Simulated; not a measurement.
**BN: an energy map of one atom**

Aim: for BN, map the energy of atom 1 (B) over a plane.

Computed with an electronic-structure code (DFT PBEsol, scalar-relativistic, plane waves, PAW, unless a step's input says otherwise).

4 further runs of the same task are left out: 3 that didn't finish, 1 set aside as unsound or not needed.

## (1) The structure to begin with

The structure is hexagonal, space group P6_3mc (No. 186). Conventional cell: a = 2.554 Å, b = 2.554 Å, c = 4.227 Å, α = 90.00°, β = 90.00°, γ = 120.00°. B (site symmetry 3m) is surrounded by 4 N at 1.57 to 1.58 Å. N (site symmetry 3m) is surrounded by 4 B at 1.57 to 1.58 Å.

As a file:

```
CELL_PARAMETERS angstrom
2.55394 0.00000 0.00000
-1.27697 2.21178 0.00000
0.00000 0.00000 4.22685
ATOMIC_POSITIONS crystal
B 0.66667 0.33333 0.99972
B 0.33333 0.66667 0.49972
N 0.66667 0.33333 0.62528
N 0.33333 0.66667 0.12528
```

It goes back to an entry of the Materials Project, which need not be the stable form.

The cell is taken as given, not relaxed at this level.

## (2) Zero of energy

Reference values: F = -1067.5983 eV; pressure -5.91 GPa; largest force 0.013 eV/Å; gap on the mesh 4.99 eV. It was computed beforehand with the settings of the runs below.

## (3) Next: an energy map of one atom

Atom 1 (B) is moved by p along (1.000, 0.000, 0.000) and q along (0.000, 0.000, 1.000) (Å), all else fixed; its images in the other cells move with it. Points alike by symmetry are run once.

## (4) At p = -0.600, q = -0.600

input.yaml

```yaml
crystal:
  lattice:
    - [2.5539396017, 0.0, 0.0]
    - [-1.2769698009, 2.2117765748, 0.0]
    - [0.0, 0.0, 4.226855]
  atoms:
    - { symbol: B, position: [0.431735504, 0.3333333333, 0.8577744891] }
    - { symbol: B, position: [0.3333333333, 0.6666666667, 0.499724] }
    - { symbol: "N", position: [0.6666666667, 0.3333333333, 0.625276] }
    - { symbol: "N", position: [0.3333333333, 0.6666666667, 0.125276] }
basis:
  ecutwfc: 420
kpoints:
  mp_grid: { grid: [12, 12, 6] }
hamiltonian:
  xc: pbesol
scf:
  occupations: { method: gaussian, width: 0.05 }
output:
  forces: true
  stress: true
  eigenvalues: true
  write_density: true
  write_potential: true
  elf: true
  volumetric_format: npy
```

Launch:

```console
> dft run input.yaml --threads 1 --pin off --max-ram 2560MiB --backend cpu --events-out ev --progress --plain --runs-dir out
```

The log of the run, cut to the lines that bear on the results:

```text
Warning: RAYON_NUM_THREADS=1 ignored (pool sized by the plan → 1); use --threads N
[...]
Pseudopotentials: kind: paw
Pseudopotential: B, paw, valence charge 3, recommended cutoff 420 eV (normal), B.paw
Pseudopotential: N, paw, valence charge 5, recommended cutoff 420 eV (normal), N.paw
Functional definition: PBEsol
[...]
Crystal: 4 atoms, lattice volume = 23.876 Å³
Basis set: ecut = 420 eV, 465 PW (Γ), exchange–correlation on 36×36×60 points (8 copies of the dense FFT grid, shifted against one another)
Bands: 12, of which v1, the nominal top of the filled ones, is band 8 counted from 1 (7 counted from 0)
Symmetry: 1 space group operations
Space group: P1 (ITA 1), of the structure as read, at distance tolerance 2.9e-5 Å
[...]
Free energy (F): -1059.319368 eV
[...]
E sigma→0 (E₀):  -1059.318846 eV
Entropy (-TS):   -0.001044 eV (-0.261 meV/atom)
Fermi energy:    13.551047 eV
[...]
--- Forces (eV/Å), atoms counted from 1 ---
  atom   1  B     -8.42551473    -0.71876906    28.21795049
  atom   2  B     -0.39926115     0.29087858    -7.27819648
  atom   3  N      8.51934634    -0.12813960   -18.23363607
  atom   4  N      0.30542118     0.55601492    -2.70612000
[...]
--- Stress (GPa, compression-positive) ---
       92.669045       8.904751     -47.638225
        8.904787      26.314763      -2.574356
      -47.638168      -2.574288      71.315196
  P = ⅓ Tr σ = 63.4330 GPa (634.330 kbar)
--- Band table (eV; the first three rows and the last of 436) ---
  k-point 0: bands = ["-11.5889", "-4.0637", "-0.3691", "5.6965", "6.3966", "8.2597", "13.4961", "13.5934", "15.4059", "17.8465", "19.1613", "19.2906"]
[...]
```

It took 33 s on 1 thread of Intel Xeon at 2.50GHz (Skylake/Cascade Lake), shared host; peak memory 0.45 GiB.

Density in a lattice plane of the grid's cell (edges 2.55 and 4.23 Å, at 0.333 of the third edge), which holds B and N.

Ten even steps from ' ' (0.11 e/Å³) to '@' (4.32 e/Å³):
```
    ............            
    ........    ....        
      ....    ..::::....    
      ......::--====--::..  
      ....::--++####**==::..
..    ....::==**@@@@%%**--::
..    ....::==##@@@@%%##++::
....  ....::==**##%%%%##++--
....    ....--==**####**==::
..        ....::--====--::..
            ..............  
                            
                            
                            
                            
  ........                  
............                
......::....                
  ....::......              
  ..............            
```
Columns run along the first of these edges and rows up along the second, over one cell in 14 and 20 even steps from the bottom left corner. Atoms in the plane (fractional): B at (0.43, 0.86), N at (0.67, 0.63).

ELF in the same plane.

Ten even steps from '0' (0.02) to '9' (0.88):
```
46887532122111
25664100123211
13541001366521
12432125899853
32344579999975
53346789866787
74346786412578
75346786312589
75335788656799
64235788888888
43223567777765
22333333443322
24443211000001
45654210000002
56765320000013
67776431000024
78876542100125
78887653211125
78888765321124
57898764322113
```
Columns run along the first of these edges and rows up along the second, over one cell in 14 and 20 even steps from the bottom left corner. Atoms in the plane (fractional): B at (0.43, 0.86), N at (0.67, 0.63).

Both are smooth fields of the valence electrons: close to the nuclei they are not physical.

The highest ELF values outside the cores: 0.91 on the B–N line, 0.8 Å from B; 0.90 on the N–B line, 0.8 Å from N; 0.82 beside N, off the lines to its neighbours, 0.6 Å from N.

## (5) p = -0.600, q = 0.000

Changes to input.yaml since step 4:

```diff
@@ -6,3 +6,3 @@
   atoms:
-    - { symbol: B, position: [0.431735504, 0.3333333333, 0.8577744891] }
+    - { symbol: B, position: [0.431735504, 0.3333333333, 0.999724] }
     - { symbol: B, position: [0.3333333333, 0.6666666667, 0.499724] }
@@ -22,5 +22 @@
   eigenvalues: true
-  write_density: true
-  write_potential: true
-  elf: true
-  volumetric_format: npy
```

Launch:

```console
> dft run input.yaml --threads 1 --pin off --max-ram 2560MiB --backend cpu --events-out ev --progress --plain --runs-dir out
```

The log of the run, cut to the lines that bear on the results:

```text
Warning: RAYON_NUM_THREADS=1 ignored (pool sized by the plan → 1); use --threads N
[...]
[... 4 set-up lines as earlier in the session ...]
[...]
Crystal: 4 atoms, lattice volume = 23.876 Å³
[...]
  atom   3  N     -2.38986530    -0.07585037    -0.00201713
  atom   4  N    -13.09642756    14.79834840    10.60858748
[...]
--- Stress (GPa, compression-positive) ---
       67.902276     -34.557543     -20.069003
      -34.557562      57.755929      47.999119
      -20.069020      47.999134      29.031032
  P = ⅓ Tr σ = 51.5631 GPa (515.631 kbar)
--- Band table (eV; the first three rows and the last of 436) ---
  k-point 0: bands = ["-9.3132", "-5.4243", "0.1785", "6.3240", "9.5457", "9.9679", "11.3677", "11.4483", "17.8292", "18.9951", "19.5482", "20.8436"]
[...]
```

Run time: 23 s. Hardware: 1 thread of Intel Xeon at 2.50GHz (Skylake/Cascade Lake), shared host; peak memory 0.45 GiB.

## (6) At p = -0.600, q = 0.600

Changes to input.yaml since step 5:

```diff
@@ -6,3 +6,3 @@
   atoms:
-    - { symbol: B, position: [0.431735504, 0.3333333333, 0.999724] }
+    - { symbol: B, position: [0.431735504, 0.3333333333, 1.1416735109] }
     - { symbol: B, position: [0.3333333333, 0.6666666667, 0.499724] }
```

Launch:

```console
> dft run input.yaml --threads 1 --pin off --max-ram 2560MiB --backend cpu --events-out ev --progress --plain --runs-dir out
```

The log of the run, cut to the lines that bear on the results:

```text
[...]
SCF converged after 6 iterations
Free energy (F): -1056.891884 eV
[...]
E sigma→0 (E₀):  -1056.891884 eV
Fermi energy:    11.848118 eV
[...]
--- Forces (eV/Å), atoms counted from 1 ---
  atom   1  B     32.55016585   -34.98091782     0.21752905
  atom   2  B     -0.25980182    -0.06179467     5.77118581
  atom   3  N     -0.01850723    -0.24093252    -3.85968082
  atom   4  N    -32.27183340    35.28362321    -2.12897000
[...]
--- Stress (GPa, compression-positive) ---
      161.509614    -133.350726      15.798015
     -133.350825     155.648434     -19.225428
       15.798009     -19.225401      36.400182
  P = ⅓ Tr σ = 117.8527 GPa (1178.527 kbar)
--- Band table (eV; the first three rows and the last of 436) ---
  k-point 0: bands = ["-10.5554", "-5.2067", "-0.1462", "2.7431", "8.4925", "10.6911", "10.9256", "11.3475", "17.4295", "19.0872", "20.5656", "20.9785"]
[...]
```

It took 24 s on 1 thread of Intel Xeon at 2.50GHz (Skylake/Cascade Lake), shared host; peak memory 0.45 GiB.

## (7) p = 0.000, q = -0.600

Changes to input.yaml since step 6:

```diff
@@ -6,3 +6,3 @@
   atoms:
-    - { symbol: B, position: [0.431735504, 0.3333333333, 1.1416735109] }
+    - { symbol: B, position: [0.6666666667, 0.3333333333, 0.8577744891] }
     - { symbol: B, position: [0.3333333333, 0.6666666667, 0.499724] }
```

Launch:

```console
> dft run input.yaml --threads 1 --pin off --max-ram 2560MiB --backend cpu --events-out ev --progress --plain --runs-dir out
```

The log of the run, cut to the lines that bear on the results:

```text
[...]
SCF converged after 7 iterations
Free energy (F): -1053.953450 eV
[...]
E sigma→0 (E₀):  -1053.953078 eV
Entropy (-TS):   -0.000745 eV (-0.186 meV/atom)
Fermi energy:    13.998760 eV
[...]
--- Forces (eV/Å), atoms counted from 1 ---
  atom   1  B      0.00000000     0.00000000    71.22176347
  atom   2  B     -0.00000000    -0.00000000    -8.48363735
  atom   3  N     -0.00000000    -0.00000000   -58.24716363
  atom   4  N      0.00000000    -0.00000000    -4.49086098
[...]
--- Stress (GPa, compression-positive) ---
       25.203814      -0.000000      -0.000000
       -0.000000      25.203814      -0.000000
       -0.000000      -0.000000     317.559094
  P = ⅓ Tr σ = 122.6556 GPa (1226.556 kbar)
--- Band table (eV; the first three rows and the last of 100) ---
  k-point 0: bands = ["-12.0428", "-3.8820", "-0.4641", "5.0159", "5.0159", "7.3658", "14.2117", "14.2117", "17.4049", "17.6091", "17.6091", "20.1548"]
[...]
```

Run time: 5.4 s. Hardware: 1 thread of Intel Xeon at 2.50GHz (Skylake/Cascade Lake), shared host; peak memory 0.33 GiB.

## (8) At p = 0.000, q = 0.600

Changes to input.yaml since step 7:

```diff
@@ -6,3 +6,3 @@
   atoms:
-    - { symbol: B, position: [0.6666666667, 0.3333333333, 0.8577744891] }
+    - { symbol: B, position: [0.6666666667, 0.3333333333, 1.1416735109] }
     - { symbol: B, position: [0.3333333333, 0.6666666667, 0.499724] }
```

Launch:

```console
> dft run input.yaml --threads 1 --pin off --max-ram 2560MiB --backend cpu --events-out ev --progress --plain --runs-dir out
```

The log of the run, cut to the lines that bear on the results:

```text
Warning: RAYON_NUM_THREADS=1 ignored (pool sized by the plan → 1); use --threads N
[...]
[... 4 set-up lines as earlier in the session ...]
[...]
Crystal: 4 atoms, lattice volume = 23.876 Å³
[...]
  atom   3  N     -0.00000000    -0.00000000    -3.56229960
  atom   4  N      0.00000000     0.00000000     1.82049214
[...]
--- Stress (GPa, compression-positive) ---
       11.572818      -0.000000       0.000000
       -0.000000      11.572818      -0.000000
       -0.000000      -0.000000      29.030200
  P = ⅓ Tr σ = 17.3919 GPa (173.919 kbar)
--- Band table (eV; the first three rows and the last of 100) ---
  k-point 0: bands = ["-10.2943", "-4.8185", "0.5276", "7.0607", "7.0607", "11.2466", "11.2466", "12.1087", "19.0948", "19.0948", "19.3927", "21.4698"]
[...]
```

It took 5.7 s on 1 thread of Intel Xeon at 2.50GHz (Skylake/Cascade Lake), shared host; peak memory 0.33 GiB.

## (9) p = -0.600, q = -0.300

Changes to input.yaml since step 8:

```diff
@@ -6,3 +6,3 @@
   atoms:
-    - { symbol: B, position: [0.6666666667, 0.3333333333, 1.1416735109] }
+    - { symbol: B, position: [0.431735504, 0.3333333333, 0.9287492445] }
     - { symbol: B, position: [0.3333333333, 0.6666666667, 0.499724] }
```

Launch:

```console
> dft run input.yaml --threads 1 --pin off --max-ram 2560MiB --backend cpu --events-out ev --progress --plain --runs-dir out
```

The log of the run, cut to the lines that bear on the results:

```text
[...]
SCF converged after 6 iterations
Free energy (F): -1064.117263 eV
[...]
E sigma→0 (E₀):  -1064.117263 eV
Fermi energy:    13.533217 eV
[...]
--- Forces (eV/Å), atoms counted from 1 ---
  atom   1  B      5.02685011    -4.61179571     5.28558920
  atom   2  B     -0.32156967     0.41425004    -3.99453405
  atom   3  N     -1.57060302    -0.14258756    -3.03585382
  atom   4  N     -3.13464409     4.34012435     1.74483750
[...]
--- Stress (GPa, compression-positive) ---
       40.436481       8.480809      -0.095658
        8.480801      23.166013      16.913613
       -0.095672      16.913620      18.859450
  P = ⅓ Tr σ = 27.4873 GPa (274.873 kbar)
--- Band table (eV; the first three rows and the last of 436) ---
  k-point 0: bands = ["-9.9051", "-4.8953", "-0.0901", "7.7462", "8.0927", "9.0709", "12.0307", "13.0233", "17.2909", "18.7162", "20.0128", "20.4189"]
[...]
```

Run time: 23 s. Hardware: 1 thread of Intel Xeon at 2.50GHz (Skylake/Cascade Lake), shared host; peak memory 0.45 GiB.

## (10) Point p = -0.600, q = 0.300

Changes to input.yaml since step 9:

```diff
@@ -6,3 +6,3 @@
   atoms:
-    - { symbol: B, position: [0.431735504, 0.3333333333, 0.9287492445] }
+    - { symbol: B, position: [0.431735504, 0.3333333333, 1.0706987555] }
     - { symbol: B, position: [0.3333333333, 0.6666666667, 0.499724] }
```

Launch:

```console
> dft run input.yaml --threads 1 --pin off --max-ram 2560MiB --backend cpu --events-out ev --progress --plain --runs-dir out
```

The log of the run, cut to the lines that bear on the results:

```text
Warning: RAYON_NUM_THREADS=1 ignored (pool sized by the plan → 1); use --threads N
[...]
[... 4 set-up lines as earlier in the session ...]
[...]
Crystal: 4 atoms, lattice volume = 23.876 Å³
[...]
  atom   3  N     -1.09738553    -0.10829834    -1.30591228
  atom   4  N    -27.60399094    30.29136845    10.90111029
[...]
--- Stress (GPa, compression-positive) ---
      132.806973    -106.407808     -24.970878
     -106.407794     128.282179      43.246993
      -24.970867      43.246988      30.644660
  P = ⅓ Tr σ = 97.2446 GPa (972.446 kbar)
--- Band table (eV; the first three rows and the last of 436) ---
  k-point 0: bands = ["-9.9225", "-5.1619", "0.0030", "3.6818", "9.1317", "10.7034", "10.9586", "11.4914", "17.7895", "18.8992", "19.6339", "21.1690"]
[...]
```

Run time: 22 s. Hardware: 1 thread of Intel Xeon at 2.50GHz (Skylake/Cascade Lake), shared host; peak memory 0.45 GiB.

## (11) At p = -0.300, q = -0.600

Changes to input.yaml since step 10:

```diff
@@ -6,3 +6,3 @@
   atoms:
-    - { symbol: B, position: [0.431735504, 0.3333333333, 1.0706987555] }
+    - { symbol: B, position: [0.5492010853, 0.3333333333, 0.8577744891] }
     - { symbol: B, position: [0.3333333333, 0.6666666667, 0.499724] }
```

Launch:

```console
> dft run input.yaml --threads 1 --pin off --max-ram 2560MiB --backend cpu --events-out ev --progress --plain --runs-dir out
```

The log of the run, cut to the lines that bear on the results:

```text
[...]
SCF converged after 7 iterations
Free energy (F): -1056.023500 eV
[...]
E sigma→0 (E₀):  -1056.023144 eV
Entropy (-TS):   -0.000713 eV (-0.178 meV/atom)
Fermi energy:    14.060884 eV
[...]
--- Forces (eV/Å), atoms counted from 1 ---
  atom   1  B    -11.51092491    -0.34501809    55.12268312
  atom   2  B      0.12139565     0.05772384    -8.25674554
  atom   3  N     11.33449954    -0.01648485   -42.92108547
  atom   4  N      0.05506994     0.30375528    -3.94498849
[...]
--- Stress (GPa, compression-positive) ---
       58.953591       4.802311     -72.537816
        4.802303      26.562905      -0.203449
      -72.537813      -0.203452     220.388492
  P = ⅓ Tr σ = 101.9683 GPa (1019.683 kbar)
--- Band table (eV; the first three rows and the last of 436) ---
  k-point 0: bands = ["-11.9563", "-3.9191", "-0.4620", "5.2443", "5.5873", "7.3840", "13.7899", "14.1756", "16.4719", "17.7386", "18.4739", "19.8768"]
[...]
```

It took 25 s on 1 thread of Intel Xeon at 2.50GHz (Skylake/Cascade Lake), shared host; peak memory 0.45 GiB.

## (12) Variant: dispersion d3bjatm, lower_state_search off, n_extra_bands 8

Changes to input.yaml since step 11:

```diff
@@ -16,7 +16,10 @@
   xc: pbesol
+  dispersion: d3bjatm
 scf:
   occupations: { method: gaussian, width: 0.05 }
+  lower_state_search: "off"
+  n_extra_bands: 8
 output:
   forces: true
+  eigenvalues: true
   stress: true
-  eigenvalues: true
```

Launch:

```console
> dft run input.yaml --threads 1 --pin off --max-ram 2560MiB --backend cpu --events-out ev --progress --plain --runs-dir out
```

The log of the run, cut to the lines that bear on the results:

```text
Warning: RAYON_NUM_THREADS=1 ignored (pool sized by the plan → 1); use --threads N
scf.n_extra_bands = 8 over 8 filled bands (N_el = 16.0): the run solves 16 bands
[...]
[... 4 set-up lines as earlier in the session ...]
[...]
Crystal: 4 atoms, lattice volume = 23.876 Å³
[...]
  atom   4  N      0.05606552     0.30312519    -3.94171444
[...]
--- Stress (GPa, compression-positive) ---
       56.039445       4.797861     -72.532800
        4.797854      23.652022      -0.208212
      -72.532793      -0.208216     217.450821
  P = ⅓ Tr σ = 99.0474 GPa (990.474 kbar)
--- Band table (eV; the first three rows and the last of 436) ---
  k-point 0: bands = ["-11.9562", "-3.9192", "-0.4620", "5.2443", "5.5874", "7.3840", "13.7898", "14.1755", "16.4719", "17.7386", "18.4739", "19.8768", "23.0267", "23.9273", "24.4214", "27.5938"]
[...]
```

Wall time 31 s (1 thread of Intel Xeon at 2.50GHz (Skylake/Cascade Lake), shared host); peak memory 0.48 GiB.

```
    run     ending                                     energy change  pressure (GPa)  gap (eV)  force (eV/Å)  cycles  time
step 11  converged                                                 0           102.0      0.00         56.31       7  25 s
variant  converged  -124.5 meV/atom (offset of the dispersion model)            99.0      0.00         56.31       7  31 s
```

Changing the dispersion term, search for lower states and band count moves the energy by -124.5 meV/atom, and the pressure goes from 102.0 to 99.0 GPa.

## (13) p = -0.300, q = 0.000

Changes to input.yaml since step 11:

```diff
@@ -6,3 +6,3 @@
   atoms:
-    - { symbol: B, position: [0.5492010853, 0.3333333333, 0.8577744891] }
+    - { symbol: B, position: [0.5492010853, 0.3333333333, 0.999724] }
     - { symbol: B, position: [0.3333333333, 0.6666666667, 0.499724] }
```

Launch:

```console
> dft run input.yaml --threads 1 --pin off --max-ram 2560MiB --backend cpu --events-out ev --progress --plain --runs-dir out
```

The log of the run, cut to the lines that bear on the results:

```text
Warning: RAYON_NUM_THREADS=1 ignored (pool sized by the plan → 1); use --threads N
[...]
[... 4 set-up lines as earlier in the session ...]
[...]
Crystal: 4 atoms, lattice volume = 23.876 Å³
[...]
  atom   3  N     -1.38645319    -0.00845246     0.11999381
  atom   4  N     -5.88306477     3.23571209     2.29760944
[...]
--- Stress (GPa, compression-positive) ---
       18.763182      -7.437996      -5.627309
       -7.437994       5.320329       9.291540
       -5.627337       9.291576      -0.095138
  P = ⅓ Tr σ = 7.9961 GPa (79.961 kbar)
--- Band table (eV; the first three rows and the last of 436) ---
  k-point 0: bands = ["-9.2287", "-5.1526", "0.2012", "7.4735", "9.6851", "10.1662", "11.1401", "12.1491", "18.1566", "19.1851", "19.7073", "20.8196"]
[...]
```

Run time: 23 s. Hardware: 1 thread of Intel Xeon at 2.50GHz (Skylake/Cascade Lake), shared host; peak memory 0.45 GiB.

## (14) p = -0.300, q = 0.600

Changes to input.yaml since step 13:

```diff
@@ -6,3 +6,3 @@
   atoms:
-    - { symbol: B, position: [0.5492010853, 0.3333333333, 0.999724] }
+    - { symbol: B, position: [0.5492010853, 0.3333333333, 1.1416735109] }
     - { symbol: B, position: [0.3333333333, 0.6666666667, 0.499724] }
```

Launch:

```console
> dft run input.yaml --threads 1 --pin off --max-ram 2560MiB --backend cpu --events-out ev --progress --plain --runs-dir out
```

The log of the run, cut to the lines that bear on the results:

```text
[...]
SCF converged after 6 iterations
Free energy (F): -1063.224431 eV
[...]
E sigma→0 (E₀):  -1063.224431 eV
Fermi energy:    12.929399 eV
[...]
--- Forces (eV/Å), atoms counted from 1 ---
  atom   1  B     12.25115329    -6.18382497    -2.78139128
  atom   2  B     -0.25090644    -0.02616831     5.34022145
  atom   3  N      0.00970214    -0.11389175    -3.59449818
  atom   4  N    -12.00993934     6.32386977     1.03565996
[...]
--- Stress (GPa, compression-positive) ---
       55.380474     -38.889753       5.934265
      -38.889828      35.038303      -4.208593
        5.934304      -4.208621      31.208583
  P = ⅓ Tr σ = 40.5425 GPa (405.425 kbar)
--- Band table (eV; the first three rows and the last of 436) ---
  k-point 0: bands = ["-10.4080", "-4.9351", "0.3498", "4.2122", "9.3564", "10.9893", "11.4185", "11.9362", "16.3717", "18.9477", "20.7805", "21.3729"]
[...]
```

Run time: 22 s. Hardware: 1 thread of Intel Xeon at 2.50GHz (Skylake/Cascade Lake), shared host; peak memory 0.45 GiB.

## (15) p = 0.000, q = -0.300

Changes to input.yaml since step 14:

```diff
@@ -6,3 +6,3 @@
   atoms:
-    - { symbol: B, position: [0.5492010853, 0.3333333333, 1.1416735109] }
+    - { symbol: B, position: [0.6666666667, 0.3333333333, 0.9287492445] }
     - { symbol: B, position: [0.3333333333, 0.6666666667, 0.499724] }
```

Launch:

```console
> dft run input.yaml --threads 1 --pin off --max-ram 2560MiB --backend cpu --events-out ev --progress --plain --runs-dir out
```

The log of the run, cut to the lines that bear on the results:

```text
Warning: RAYON_NUM_THREADS=1 ignored (pool sized by the plan → 1); use --threads N
[...]
[... 4 set-up lines as earlier in the session ...]
[...]
Crystal: 4 atoms, lattice volume = 23.876 Å³
[...]
  atom   3  N     -0.00000000    -0.00000000    -9.22315658
  atom   4  N      0.00000000     0.00000000    -4.20506940
[...]
--- Stress (GPa, compression-positive) ---
        1.525525       0.000000      -0.000000
       -0.000000       1.525525      -0.000000
       -0.000000      -0.000000      39.593076
  P = ⅓ Tr σ = 14.2147 GPa (142.147 kbar)
--- Band table (eV; the first three rows and the last of 100) ---
  k-point 0: bands = ["-10.0214", "-4.6067", "-0.2763", "7.9825", "7.9825", "9.1221", "12.7655", "12.7655", "18.6906", "18.6906", "19.4435", "20.8992"]
[...]
```

It took 6.1 s on 1 thread of Intel Xeon at 2.50GHz (Skylake/Cascade Lake), shared host; peak memory 0.33 GiB.

[end of part 1 of 2]
